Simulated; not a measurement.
# Ge⁴⁺ in [Ar] 3d10: an all-electron calculation

What are the levels of the germanium ion Ge4+, how large are its shells, and how does its energy divide?

Method: scalar-relativistic Kohn-Sham, PBE, spin-unpolarised, spherical densities, finite nucleus. Code: a radial shooting solver on a logarithmic mesh, Libxc functionals.

## 1. The system

| Property | Result |
| --- | --- |
| element | germanium (Z = 32) |
| charge | +4 |
| electrons | 28 |
| configuration | [Ar] 3d10 |
| nuclear rms radius | 4.0742 fm |

The outer shells:

Ge⁴⁺
```
[Ar] core
3d [↑↓][↑↓][↑↓][↑↓][↑↓]
```

## 2. The run

Input:

```text
Z 32
configuration [Ar] 3d10
relativity scalar-relativistic
functional pbe,pbe
spin unpolarised
nucleus finite rms 4.0742 fm
c 137.035999084
```

Q: Predict the outcome of this run.

As calculated:

| quantity | value |
| --- | --- |
| total energy | -2094.99784 hartree |
| exchange-correlation share of it | 3.74 % |
| −T/E | 1.0181 |
| highest occupied level | 3d, -78.036 eV |
| most extended occupied level | 3d, <r> = 0.717 bohr |
| radius at density 0.001 e/bohr³ | 2.36 bohr |
| maxima of the radial density | 3 |
| ionisation energy, NIST | 90.50 (exp.) eV |

**Reading.** 3 principal shells are occupied and 3 maxima appear in the radial density. −T/E is 1.018: with relativity the kinetic term as defined here no longer equals −E. Minus the highest eigenvalue, 78.036 eV, is 86 % of the tabulated ionisation energy (90.50 eV); the potential of a semilocal functional falls off too fast, so its top eigenvalue is too shallow. 

**Sources of the measured values.**

From NIST: ionisation energy of Ge⁴⁺ 90.5 ± 0.019 eV.

Run time: the run behind this took 0.08 s of wall time on one thread (processor not recorded).
